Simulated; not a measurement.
# K2PdBr6: one candidate structure, part 2 of 3

Aim: relax K2PdBr6 from this start, K2ReF6 type (P-3m1, No. 164), and see where it ends.

DFT PBE, scalar-relativistic, plane waves, PAW.

**4. Relaxing cell and atoms (candidate A)**

The input, input.yaml:

```yaml
crystal:
  lattice:
    - [7.3328693116, 0.0, 0.0]
    - [-3.6664346558, 6.3504511065, 0.0]
    - [0.0, 0.0, 6.6667733022]
  atoms:
    - { symbol: K, position: [0.3333333333, 0.6666666667, 0.1778113127] }
    - { symbol: K, position: [0.6666666667, 0.3333333333, 0.8221886873] }
    - { symbol: Pd, position: [0.0, 0.0, 0.0] }
    - { symbol: Br, position: [0.1609938229, 0.8390061771, 0.7830738583] }
    - { symbol: Br, position: [0.1609938229, 0.3219876458, 0.7830738583] }
    - { symbol: Br, position: [0.6780123542, 0.8390061771, 0.7830738583] }
    - { symbol: Br, position: [0.8390061771, 0.1609938229, 0.2169261417] }
    - { symbol: Br, position: [0.3219876458, 0.1609938229, 0.2169261417] }
    - { symbol: Br, position: [0.8390061771, 0.6780123542, 0.2169261417] }
basis:
  ecutwfc: 420
kpoints:
  mp_grid: { grid: [6, 6, 4] }
hamiltonian:
  xc: pbe
scf:
  occupations: { method: gaussian, width: 0.02 }
output:
  forces: true
  stress: true
  eigenvalues: true
relax:
  adjacent_minimum: "off"
  f_tol: 0.01
  max_steps: 80
  cell: { stress_tol: 0.05 }
```

Started as:

```
dft run input.yaml --threads 1 --pin off --max-ram 2560MiB --backend cpu --events-out ev --progress --plain --runs-dir out
```

Standard output:

```text
Warning: RAYON_NUM_THREADS=1 ignored (pool sized by the plan → 1); use --threads N
[... 10 set-up lines as earlier in the session ...]
Crystal: 9 atoms, lattice volume = 310.452 Å³
Basis set: ecut = 420 eV, 6095 PW (Γ), exchange–correlation on 100×100×90 points (8 copies of the dense FFT grid, shifted against one another)
Bands: 48, of which v1, the nominal top of the filled ones, is band 39 counted from 1 (38 counted from 0)
[... 1 set-up line as earlier in the session ...]
Space group: P-3m1 (ITA 164), of the structure as read, at distance tolerance 6.8e-5 Å
k-points: 24 of 144
[... 10 set-up lines as earlier in the session ...]
SCF iter   1: F=—  HF=-26755.853943 eV  |F-HF|=—  |Δ(HF+E_count)|=         —  Δρ=1.31e-3  dr2=8.60e-3  ethr=1.77e-3  ⟨swp⟩=9.8  Hψ=6186  notcnv=0  defer=4
preconditioner: auto → Resta (q_TF=auto, 2.167 Å⁻¹)  ε∞=3.3  [insulator: Δε(μ)=0.763 eV  Ē_g=11.360 eV  σ=0.020 eV  W_gap=1.00  n_scr=58 (ndim 8)  ℏωp=17.1 eV  f_vac=0.125  D(μ)=0.00/eV (n_scr^D=0)  ε∞_Penn≈3.3]
SCF iter   2: F=—  HF=-26755.857660 eV  |F-HF|=—  |Δ(HF+E_count)|=   3.72e-3  Δρ=1.34e-3  dr2=8.07e-3  ethr=1.10e-5  ⟨swp⟩=3.0  Hψ=2701  notcnv=0  defer=111
SCF iter   3: F=—  HF=-26755.856718 eV  |F-HF|=—  |Δ(HF+E_count)|=   9.43e-4  Δρ=4.41e-4  dr2=6.05e-4  ethr=1.03e-5  ⟨swp⟩=2.0  Hψ=1581  notcnv=0  defer=111
SCF iter   4: F=—  HF=-26755.856984 eV  |F-HF|=—  |Δ(HF+E_count)|=   2.67e-4  Δρ=1.51e-4  dr2=1.41e-4  ethr=7.76e-7  ⟨swp⟩=2.0  Hψ=1622  notcnv=0  defer=111
SCF iter   5: F=—  HF=-26755.856997 eV  |F-HF|=—  |Δ(HF+E_count)|=   1.28e-5  Δρ=5.13e-5  dr2=1.80e-5  ethr=1.81e-7  ⟨swp⟩=2.5  Hψ=1602  notcnv=0  defer=111
SCF iter   6: F=—  HF=-26755.856903 eV  |F-HF|=—  |Δ(HF+E_count)|=   9.40e-5  Δρ=2.24e-5  dr2=2.74e-6  ethr=2.31e-8  ⟨swp⟩=2.5  Hψ=1874  notcnv=0  defer=111
SCF iter   7: F=—  HF=-26755.856903 eV  |F-HF|=—  |Δ(HF+E_count)|=   2.02e-7  Δρ=4.45e-6  dr2=1.88e-7  ethr=3.52e-9  ⟨swp⟩=2.4  Hψ=1442  notcnv=0  defer=111
SCF iter   8: F=-26755.856903 eV  HF=-26755.856903 eV  |F-HF|=1.03e-8  |Δ(HF+E_count)|=   2.74e-8  Δρ=1.37e-6  dr2=1.58e-8  ethr=1.28e-10  ⟨swp⟩=13.1  Hψ=5487  notcnv=0
SCF 1 converged in 8 iterations: F = -26755.856903 eV  dr2 = 1.58e-8
relax step   1: F+E_penalty+E_count = -26755.85690330 eV  Δ(F+E_penalty+E_count) = +0.000e0 eV  max|allowed force component| = 1.405e-2 eV/Å  Δτ_max = 0.0000 Å  P = +0.149 GPa  Ω = 310.452 Å³  (8 SCF iters, dr2 threshold 1.00e-7 eV, accepted)
Crystal: 9 atoms, lattice volume = 315.474 Å³
Basis set: ecut = 420 eV, 6143 PW (Γ), exchange–correlation on 100×100×90 points (8 copies of the dense FFT grid, shifted against one another)
[... 2 set-up lines as earlier in the session ...]
iter 1 solved again at ethr=1.50e-5 eV; its pass at ethr=3.10e-3 eV (dr2=1.17e-2 eV) is discarded
SCF iter   1: F=—  HF=-26755.869328 eV  |F-HF|=—  |Δ(HF+E_count)|=         —  Δρ=1.66e-3  dr2=1.18e-2  ethr=1.50e-5  ⟨swp⟩=3.7  Hψ=6916  notcnv=0
preconditioner: auto → Resta (q_TF=auto, 2.161 Å⁻¹)  ε∞=3.2  [insulator: Δε(μ)=0.730 eV  Ē_g=11.349 eV  σ=0.020 eV  W_gap=1.00  n_scr=58 (ndim 8)  ℏωp=17.0 eV  f_vac=0.140  D(μ)=0.00/eV (n_scr^D=0)  ε∞_Penn≈3.2]
SCF iter   2: F=—  HF=-26755.867294 eV  |F-HF|=—  |Δ(HF+E_count)|=   2.03e-3  Δρ=1.15e-3  dr2=4.59e-3  ethr=1.50e-5  ⟨swp⟩=2.9  Hψ=1842  notcnv=0
SCF iter   3: F=—  HF=-26755.866761 eV  |F-HF|=—  |Δ(HF+E_count)|=   5.33e-4  Δρ=6.70e-4  dr2=1.91e-3  ethr=5.89e-6  ⟨swp⟩=2.0  Hψ=2095  notcnv=0
SCF iter   4: F=—  HF=-26755.866478 eV  |F-HF|=—  |Δ(HF+E_count)|=   2.83e-4  Δρ=1.65e-4  dr2=9.62e-5  ethr=2.45e-6  ⟨swp⟩=2.5  Hψ=1643  notcnv=0
SCF iter   5: F=—  HF=-26755.866302 eV  |F-HF|=—  |Δ(HF+E_count)|=   1.76e-4  Δρ=2.65e-5  dr2=4.39e-6  ethr=1.23e-7  ⟨swp⟩=2.6  Hψ=1819  notcnv=0
SCF iter   6: F=-26755.866304 eV  HF=-26755.866304 eV  |F-HF|=1.19e-7  |Δ(HF+E_count)|=   2.26e-6  Δρ=7.95e-6  dr2=2.50e-7  ethr=4.55e-10  ⟨swp⟩=8.4  Hψ=6481  notcnv=0
SCF 2 converged in 6 iterations: F = -26755.866304 eV  dr2 = 2.50e-7
relax step   2: F+E_penalty+E_count = -26755.86630408 eV  Δ(F+E_penalty+E_count) = -9.401e-3 eV  max|allowed force component| = 1.439e-2 eV/Å  Δτ_max = 0.0282 Å  P = +0.092 GPa  Ω = 315.474 Å³  energy of the carried Pulay correction = -3.369e-4 eV  (6 SCF iters, dr2 threshold 3.55e-7 eV, accepted)
Crystal: 9 atoms, lattice volume = 327.228 Å³
Basis set: ecut = 420 eV, 6395 PW (Γ), exchange–correlation on 100×100×90 points (8 copies of the dense FFT grid, shifted against one another)
iter 1 solved again at ethr=7.06e-5 eV; its pass at ethr=3.10e-3 eV (dr2=5.51e-2 eV) is discarded
SCF iter   1: F=—  HF=-26755.895140 eV  |F-HF|=—  |Δ(HF+E_count)|=         —  Δρ=3.71e-3  dr2=5.55e-2  ethr=7.06e-5  ⟨swp⟩=4.1  Hψ=7249  notcnv=0
preconditioner: auto → Resta (q_TF=auto, 2.148 Å⁻¹)  ε∞=3.2  [insulator: Δε(μ)=0.745 eV  Ē_g=11.329 eV  σ=0.020 eV  W_gap=1.00  n_scr=58 (ndim 8)  ℏωp=16.7 eV  f_vac=0.176  D(μ)=0.00/eV (n_scr^D=0)  ε∞_Penn≈3.2]
SCF iter   2: F=—  HF=-26755.884447 eV  |F-HF|=—  |Δ(HF+E_count)|=   1.07e-2  Δρ=2.41e-3  dr2=2.06e-2  ethr=7.06e-5  ⟨swp⟩=3.2  Hψ=2128  notcnv=0
SCF iter   3: F=—  HF=-26755.882282 eV  |F-HF|=—  |Δ(HF+E_count)|=   2.17e-3  Δρ=1.58e-3  dr2=1.15e-2  ethr=2.64e-5  ⟨swp⟩=3.0  Hψ=2324  notcnv=0
SCF iter   4: F=—  HF=-26755.880531 eV  |F-HF|=—  |Δ(HF+E_count)|=   1.75e-3  Δρ=3.92e-4  dr2=5.95e-4  ethr=1.47e-5  ⟨swp⟩=2.6  Hψ=1828  notcnv=0  defer=23
SCF iter   5: F=—  HF=-26755.880464 eV  |F-HF|=—  |Δ(HF+E_count)|=   6.70e-5  Δρ=7.19e-5  dr2=2.26e-5  ethr=7.63e-7  ⟨swp⟩=2.0  Hψ=1996  notcnv=0  defer=39
SCF iter   6: F=—  HF=-26755.880360 eV  |F-HF|=—  |Δ(HF+E_count)|=   1.04e-4  Δρ=1.59e-5  dr2=8.96e-7  ethr=2.90e-8  ⟨swp⟩=2.0  Hψ=1633  notcnv=0  defer=39
SCF iter   7: F=-26755.880361 eV  HF=-26755.880361 eV  |F-HF|=4.55e-8  |Δ(HF+E_count)|=   9.49e-7  Δρ=4.78e-6  dr2=8.35e-8  ethr=3.41e-10  ⟨swp⟩=12.0  Hψ=6060  notcnv=0
SCF 3 converged in 7 iterations: F = -26755.880361 eV  dr2 = 8.35e-8
relax step   3: F+E_penalty+E_count = -26755.88036076 eV  Δ(F+E_penalty+E_count) = -1.406e-2 eV  max|allowed force component| = 8.998e-3 eV/Å  Δτ_max = 0.0528 Å  P = +0.043 GPa  Ω = 327.228 Å³  energy of the carried Pulay correction = -1.105e-3 eV  (7 SCF iters, dr2 threshold 2.66e-7 eV, accepted)
Crystal: 9 atoms, lattice volume = 335.425 Å³
Basis set: ecut = 420 eV, 6589 PW (Γ), exchange–correlation on 100×100×90 points (8 copies of the dense FFT grid, shifted against one another)
iter 1 solved again at ethr=3.68e-5 eV; its pass at ethr=3.10e-3 eV (dr2=2.87e-2 eV) is discarded
SCF iter   1: F=—  HF=-26755.892206 eV  |F-HF|=—  |Δ(HF+E_count)|=         —  Δρ=2.67e-3  dr2=2.88e-2  ethr=3.68e-5  ⟨swp⟩=4.4  Hψ=7262  notcnv=0
preconditioner: auto → Resta (q_TF=auto, 2.139 Å⁻¹)  ε∞=3.1  [insulator: Δε(μ)=0.773 eV  Ē_g=11.308 eV  σ=0.020 eV  W_gap=1.00  n_scr=58 (ndim 8)  ℏωp=16.5 eV  f_vac=0.196  D(μ)=0.00/eV (n_scr^D=0)  ε∞_Penn≈3.1]
SCF iter   2: F=—  HF=-26755.886056 eV  |F-HF|=—  |Δ(HF+E_count)|=   6.15e-3  Δρ=1.66e-3  dr2=1.01e-2  ethr=3.68e-5  ⟨swp⟩=3.1  Hψ=2109  notcnv=0
SCF iter   3: F=—  HF=-26755.885046 eV  |F-HF|=—  |Δ(HF+E_count)|=   1.01e-3  Δρ=1.19e-3  dr2=6.76e-3  ethr=1.30e-5  ⟨swp⟩=2.7  Hψ=2251  notcnv=0
SCF iter   4: F=—  HF=-26755.883990 eV  |F-HF|=—  |Δ(HF+E_count)|=   1.06e-3  Δρ=2.91e-4  dr2=3.16e-4  ethr=8.67e-6  ⟨swp⟩=2.3  Hψ=1634  notcnv=0
SCF iter   5: F=—  HF=-26755.883953 eV  |F-HF|=—  |Δ(HF+E_count)|=   3.74e-5  Δρ=5.27e-5  dr2=1.32e-5  ethr=4.06e-7  ⟨swp⟩=2.1  Hψ=1918  notcnv=0
SCF iter   6: F=—  HF=-26755.883963 eV  |F-HF|=—  |Δ(HF+E_count)|=   9.87e-6  Δρ=1.20e-5  dr2=6.26e-7  ethr=1.69e-8  ⟨swp⟩=2.0  Hψ=1683  notcnv=0
SCF iter   7: F=—  HF=-26755.883963 eV  |F-HF|=—  |Δ(HF+E_count)|=   4.71e-7  Δρ=4.00e-6  dr2=6.68e-8  ethr=8.02e-10  ⟨swp⟩=2.0  Hψ=1808  notcnv=0
SCF iter   8: F=-26755.883963 eV  HF=-26755.883963 eV  |F-HF|=2.69e-9  |Δ(HF+E_count)|=   4.00e-8  Δρ=1.19e-6  dr2=6.22e-9  ethr=6.43e-11  ⟨swp⟩=8.7  Hψ=4994  notcnv=0
SCF 4 converged in 8 iterations: F = -26755.883963 eV  dr2 = 6.22e-9
relax step   4: F+E_penalty+E_count = -26755.88396319 eV  Δ(F+E_penalty+E_count) = -3.602e-3 eV  max|allowed force component| = 5.901e-3 eV/Å  Δτ_max = 0.0413 Å  P = +0.025 GPa  Ω = 335.425 Å³  energy of the carried Pulay correction = -1.624e-3 eV  (8 SCF iters, dr2 threshold 5.02e-8 eV, accepted)
Crystal: 9 atoms, lattice volume = 338.664 Å³
Basis set: ecut = 420 eV, 6661 PW (Γ), exchange–correlation on 100×100×90 points (8 copies of the dense FFT grid, shifted against one another)
iter 1 solved again at ethr=5.38e-6 eV; its pass at ethr=3.10e-3 eV (dr2=4.20e-3 eV) is discarded
SCF iter   1: F=—  HF=-26755.885199 eV  |F-HF|=—  |Δ(HF+E_count)|=         —  Δρ=1.01e-3  dr2=4.17e-3  ethr=5.38e-6  ⟨swp⟩=3.2  Hψ=6787  notcnv=0
preconditioner: auto → Resta (q_TF=auto, 2.136 Å⁻¹)  ε∞=3.1  [insulator: Δε(μ)=0.794 eV  Ē_g=11.296 eV  σ=0.020 eV  W_gap=1.00  n_scr=58 (ndim 8)  ℏωp=16.4 eV  f_vac=0.203  D(μ)=0.00/eV (n_scr^D=0)  ε∞_Penn≈3.1]
SCF iter   2: F=—  HF=-26755.884353 eV  |F-HF|=—  |Δ(HF+E_count)|=   8.46e-4  Δρ=6.46e-4  dr2=1.57e-3  ethr=5.35e-6  ⟨swp⟩=2.0  Hψ=1848  notcnv=0
SCF iter   3: F=—  HF=-26755.884182 eV  |F-HF|=—  |Δ(HF+E_count)|=   1.71e-4  Δρ=4.41e-4  dr2=9.36e-4  ethr=2.02e-6  ⟨swp⟩=2.0  Hψ=2126  notcnv=0
SCF iter   4: F=—  HF=-26755.884034 eV  |F-HF|=—  |Δ(HF+E_count)|=   1.47e-4  Δρ=1.06e-4  dr2=4.49e-5  ethr=1.20e-6  ⟨swp⟩=2.8  Hψ=1728  notcnv=0
SCF iter   5: F=—  HF=-26755.884221 eV  |F-HF|=—  |Δ(HF+E_count)|=   1.86e-4  Δρ=1.96e-5  dr2=1.82e-6  ethr=5.76e-8  ⟨swp⟩=2.3  Hψ=1761  notcnv=0
SCF iter   6: F=—  HF=-26755.884118 eV  |F-HF|=—  |Δ(HF+E_count)|=   1.03e-4  Δρ=4.87e-6  dr2=9.43e-8  ethr=2.33e-9  ⟨swp⟩=2.0  Hψ=1790  notcnv=0
SCF iter   7: F=—  HF=-26755.884118 eV  |F-HF|=—  |Δ(HF+E_count)|=   6.79e-8  Δρ=1.23e-6  dr2=4.98e-9  ethr=1.21e-10  ⟨swp⟩=2.2  Hψ=1808  notcnv=0
SCF iter   8: F=—  HF=-26755.884118 eV  |F-HF|=—  |Δ(HF+E_count)|=   8.31e-9  Δρ=2.66e-7  dr2=3.38e-10  ethr=6.39e-12  ⟨swp⟩=2.1  Hψ=1798  notcnv=0
SCF iter   9: F=-26755.884118 eV  HF=-26755.884118 eV  |F-HF|=7.28e-12  |Δ(HF+E_count)|=  4.04e-10  Δρ=5.78e-8  dr2=1.71e-11  ethr=1.00e-12  ⟨swp⟩=7.4  Hψ=4950  notcnv=0
SCF 5 converged in 9 iterations: F = -26755.884118 eV  dr2 = 1.71e-11
relax step   5: F+E_penalty+E_count = -26755.88411769 eV  Δ(F+E_penalty+E_count) = -1.545e-4 eV  max|allowed force component| = 1.546e-3 eV/Å  Δτ_max = 0.0146 Å  P = +0.007 GPa  Ω = 338.664 Å³  energy of the carried Pulay correction = -1.825e-3 eV  (9 SCF iters, accepted)
Basis set: ecut = 420 eV, 6661 PW (Γ), exchange–correlation on 100×100×100 points (8 copies of the dense FFT grid, shifted against one another)
[... 1 set-up line as earlier in the session ...]
iter 1 solved again at ethr=2.85e-6 eV; its pass at ethr=3.10e-3 eV (dr2=2.22e-3 eV) is discarded
SCF iter   1: F=—  HF=-26755.885612 eV  |F-HF|=—  |Δ(HF+E_count)|=         —  Δρ=1.32e-4  dr2=3.96e-6  ethr=2.85e-6  ⟨swp⟩=4.4  Hψ=9246  notcnv=0
eigensolver tolerance schedule: the retry pair's looser diagonalisation over-reported the residual by 560.14 of it (diagonalisation noise at 1.06 of the residual, at the tolerance the schedule requests for it); recorded, not acted on — ethr = c·dr2/N_el stays at c = 1.0e-1
preconditioner: auto → Resta (q_TF=auto, 2.136 Å⁻¹)  ε∞=3.1  [insulator: Δε(μ)=0.805 eV  Ē_g=11.292 eV  σ=0.020 eV  W_gap=1.00  n_scr=58 (ndim 8)  ℏωp=16.4 eV  f_vac=0.202  D(μ)=0.00/eV (n_scr^D=0)  ε∞_Penn≈3.1]
SCF iter   2: F=—  HF=-26755.886456 eV  |F-HF|=—  |Δ(HF+E_count)|=   8.44e-4  Δρ=6.77e-5  dr2=2.20e-6  ethr=5.08e-9  ⟨swp⟩=2.5  Hψ=2259  notcnv=0
SCF iter   3: F=—  HF=-26755.886820 eV  |F-HF|=—  |Δ(HF+E_count)|=   3.64e-4  Δρ=3.49e-5  dr2=2.16e-6  ethr=2.82e-9  ⟨swp⟩=2.9  Hψ=2047  notcnv=0
SCF iter   4: F=—  HF=-26755.886891 eV  |F-HF|=—  |Δ(HF+E_count)|=   7.07e-5  Δρ=2.13e-6  dr2=1.14e-8  ethr=2.76e-9  ⟨swp⟩=2.0  Hψ=1546  notcnv=0
SCF iter   5: F=—  HF=-26755.886891 eV  |F-HF|=—  |Δ(HF+E_count)|=   6.33e-9  Δρ=5.14e-7  dr2=7.40e-10  ethr=1.46e-11  ⟨swp⟩=2.0  Hψ=2062  notcnv=0
SCF iter   6: F=—  HF=-26755.886891 eV  |F-HF|=—  |Δ(HF+E_count)|=   7.43e-9  Δρ=1.99e-7  dr2=1.44e-10  ethr=1.00e-12  ⟨swp⟩=7.2  Hψ=4966  notcnv=0
SCF iter   7: F=-26755.886891 eV  HF=-26755.886891 eV  |F-HF|=1.82e-11  |Δ(HF+E_count)|=   1.33e-9  Δρ=4.64e-8  dr2=1.79e-11  ethr=1.00e-12  ⟨swp⟩=4.0  Hψ=3588  notcnv=0
SCF 6 converged in 7 iterations: F = -26755.886891 eV  dr2 = 1.79e-11
relax step   6: F+E_penalty+E_count = -26755.88689074 eV  Δ(F+E_penalty+E_count) = -2.773e-3 eV  max|allowed force component| = 1.522e-3 eV/Å  Δτ_max = 0.0000 Å  P = +0.019 GPa  Ω = 338.664 Å³  stress off target by 3.89e-2 GPa  SCF on the basis re-selected at this cell (its energy is not comparable with the rows above)  (7 SCF iters)
basis re-selected at this cell: Δ(F+E_penalty+E_count) = -2.773e-3 eV, ΔP = +0.012 GPa vs the last step (what re-selecting the basis moved, of the pressure what is left beyond the Pulay correction that the steps carried, after the strain that the cell walked since its last selection, with what the two solves' SCF thresholds leave and, on support functions, any second-order correction that the steps lacked; it is no measure of the basis error at this ecutwfc). The dense FFT grid was sized anew with the basis: this SCF ran on 50×50×50 points, the steps before it on 50×50×45, so part of this shift can come from that change (see relax.cell in the input reference). This SCF's stress stands 3.89e-2 GPa from its target on what of the cell is left free (relax.cell.stress_tol is 5.00e-2 GPa) and its largest allowed force component is 1.52e-3 eV/Å (relax.f_tol is 1.00e-2 eV/Å): within both
SCF converged after 7 iterations
Free energy (F): -26755.886891 eV
Harris-Foulkes:  -26755.886891 eV  (|F-HF|=1.82e-11)
Internal energy: -26755.886891 eV  (E = F + TS)
E sigma→0 (E₀):  -26755.886891 eV
Fermi energy:    1.736671 eV
--- Per-component energies (eV) ---
  E_band       = -865.966466
  E_kinetic    = 1814.462722
  E_local      = -8180.630664  (includes V_loc(G=0)·N_el)
  E_nonlocal   = 662.170369
  E_hartree    = 3225.159602
  E_xc         = -2022.256712
  E_vxc        = -1157.943957  (∫ρ·V_xc dr)
  E_paw        = -18792.513937  (= ΣΔE_a)
  E_vpaw       = -454.344362  (= ΣTr[D̂ρ^β])
  E_aug_tail   = 0.000188  (compensation charges beyond the density's cutoff)
  E_ewald      = -3462.278458
  E_smearing   = -0.000000  (= −TS)
  E_closure    = -0.000000  (closes the sum)
  Σ components = -26755.886891   (vs F -26755.886891, Δ=0.00e0)
--- Forces (eV/Å), atoms counted from 1 ---
  atom   1  K     -0.00000000    -0.00000000     0.00152169
  atom   2  K      0.00000000     0.00000000    -0.00152169
  atom   3  Pd    -0.00000000    -0.00000000     0.00000000
  atom   4  Br     0.00008119    -0.00004687     0.00001206
  atom   5  Br    -0.00000000     0.00009375     0.00001206
  atom   6  Br    -0.00008119    -0.00004687     0.00001206
  atom   7  Br    -0.00008119     0.00004687    -0.00001206
  atom   8  Br     0.00008119     0.00004687    -0.00001206
  atom   9  Br     0.00000000    -0.00009375    -0.00001206
  max |Σ_I F_I| component: 1.14e-17 eV/Å
--- Stress (GPa, compression-positive) ---
        0.008952      -0.000000       0.000000
       -0.000000       0.008952      -0.000000
        0.000000       0.000000       0.038946
  P = ⅓ Tr σ = 0.0190 GPa (0.190 kbar)
--- Band table (eV; the first three rows and the last of 24) ---
  k-point 0: bands = ["-83.5757", "-49.2697", "-49.2498", "-49.2498", "-27.3009", "-27.2994", "-12.5530", "-12.0741", "-11.9381", "-11.9381", "-11.8702", "-11.8702", "-10.7947", "-10.7770", "-10.7770", "-10.7719", "-10.7584", "-10.7584", "-2.7764", "-2.7158", "-2.7158", "-2.1442", "-2.1212", "-2.1212", "-1.5137", "-1.0714", "-1.0714", "0.2187", "0.2572", "0.2572", "0.3405", "0.3405", "0.6386", "0.7411", "1.0767", "1.0767", "1.2269", "1.2269", "1.3341", "2.8258", "2.8258", "5.6566", "7.2125", "7.2785", "8.1425", "8.1425", "8.3758", "8.8105"]
  k-point 1: bands = ["-83.5757", "-49.2697", "-49.2498", "-49.2498", "-27.3009", "-27.2994", "-12.5471", "-12.0826", "-11.9350", "-11.9350", "-11.8729", "-11.8729", "-10.7937", "-10.7772", "-10.7772", "-10.7713", "-10.7587", "-10.7587", "-2.7604", "-2.7164", "-2.7164", "-2.1292", "-2.1292", "-2.1129", "-1.5227", "-1.0954", "-1.0954", "0.2317", "0.2909", "0.2909", "0.3769", "0.3769", "0.5142", "0.7527", "1.0730", "1.0730", "1.2279", "1.2279", "1.3191", "2.8227", "2.8227", "6.0491", "6.8400", "7.6089", "7.9847", "7.9847", "8.4257", "8.4856"]
  k-point 2: bands = ["-83.5757", "-49.2697", "-49.2498", "-49.2498", "-27.3009", "-27.2994", "-12.5410", "-12.0913", "-11.9316", "-11.9316", "-11.8759", "-11.8759", "-10.7927", "-10.7774", "-10.7774", "-10.7707", "-10.7591", "-10.7591", "-2.7444", "-2.7172", "-2.7172", "-2.1365", "-2.1365", "-2.0791", "-1.5322", "-1.1193", "-1.1193", "0.2494", "0.3136", "0.3136", "0.3886", "0.4278", "0.4278", "0.7649", "1.0708", "1.0708", "1.2237", "1.2237", "1.3034", "2.8187", "2.8187", "6.6596", "6.7151", "7.4392", "7.9950", "7.9950", "8.1986", "8.2076"]
  k-point 23: bands = ["-83.5757", "-49.2697", "-49.2498", "-49.2498", "-27.3001", "-27.3001", "-12.4469", "-12.0731", "-12.0731", "-11.9476", "-11.8944", "-11.8944", "-10.7825", "-10.7825", "-10.7628", "-10.7426", "-10.7413", "-10.7413", "-2.8451", "-2.8451", "-2.2806", "-2.1071", "-2.1071", "-2.0131", "-1.0782", "-1.0782", "-0.8401", "0.0377", "0.0377", "0.1310", "0.4525", "0.4525", "0.5039", "0.7294", "0.7294", "0.8044", "0.8120", "1.0184", "1.0184", "2.4441", "2.4441", "7.3710", "7.3710", "8.4354", "8.6236", "8.6236", "8.7875", "9.2079"]
--- Relaxed structure (5 steps of the walk, 5 accepted, 1 SCFs on fresh bases) ---
  F+E_penalty+E_count = -26755.88689074 eV   max|allowed force component| = 1.522e-3 eV/Å   (the final SCF, on the basis selected at the relaxed cell)
  cell:  # Å, volume = 338.6644 Å³
    - [7.320524801910547, 0.0, -2.7809195857554665e-34]
    - [-3.6602624009552733, 6.339760447488579, -4.1959786335749034e-33]
    - [-2.5283091327589235e-34, -4.550956438966063e-33, 7.297171298456592]
  atoms:
    - { symbol: K, position: [0.3333333333333333, 0.6666666666666667, 0.15970406287130576] }
    - { symbol: K, position: [0.6666666666666666, 0.33333333333333326, 0.8402959371286942] }
    - { symbol: Pd, position: [-1.9281719174449202e-20, 1.5650100674416593e-20, -1.1591269220898192e-69] }
    - { symbol: Br, position: [0.16066040964356926, 0.8393395903564306, 0.7999613033973544] }
    - { symbol: Br, position: [0.16066040964356923, 0.32132081928713846, 0.7999613033973544] }
    - { symbol: Br, position: [0.6786791807128614, 0.8393395903564306, 0.7999613033973544] }
    - { symbol: Br, position: [0.8393395903564307, 0.16066040964356923, 0.20003869660264537] }
    - { symbol: Br, position: [0.3213208192871385, 0.16066040964356923, 0.20003869660264537] }
    - { symbol: Br, position: [0.8393395903564307, 0.6786791807128614, 0.20003869660264537] }
```

Run time: 2.6 min. Hardware: 1 thread of Arm Neoverse V1, shared host; peak memory 0.65 GiB.

Relaxation path:

| step | E - E(step 1) (eV/cell) | largest force component (eV/Å) | pressure (GPa) | volume (Å³) |
| --- | --- | --- | --- | --- |
| 1 | 0.0000 | 0.0140 | 0.15 | 310.45 |
| 2 | -0.0094 | 0.0144 | 0.09 | 315.47 |
| 3 | -0.0235 | 0.0090 | 0.04 | 327.23 |
| 4 | -0.0271 | 0.0059 | 0.02 | 335.43 |
| 5 | -0.0272 | 0.0015 | 0.01 | 338.66 |
| 6 | -0.0300 | 0.0015 | 0.02 | 338.66 |

Step 1 is the start. Step 6 repeats the geometry before it on a plane-wave basis chosen anew for that cell, so its energy need not be comparable with the rows above.

|  | before | after | change |
| --- | --- | --- | --- |
| a (Å) | 7.333 | 7.321 | -0.2 % |
| b (Å) | 7.333 | 7.321 | -0.2 % |
| c (Å) | 6.667 | 7.297 | +9.5 % |
| volume (Å³/atom) | 34.49 | 37.63 | +9.1 % |
| shortest distance (Å) | 2.505 | 2.506 | +0.1 % |
| space group (0.01 Å) | P-3m1 | P-3m1 | same |

The run keeps the 12 symmetry operations of the start, so it could not have lowered the symmetry.

(Part 2 of 3 ends here.)
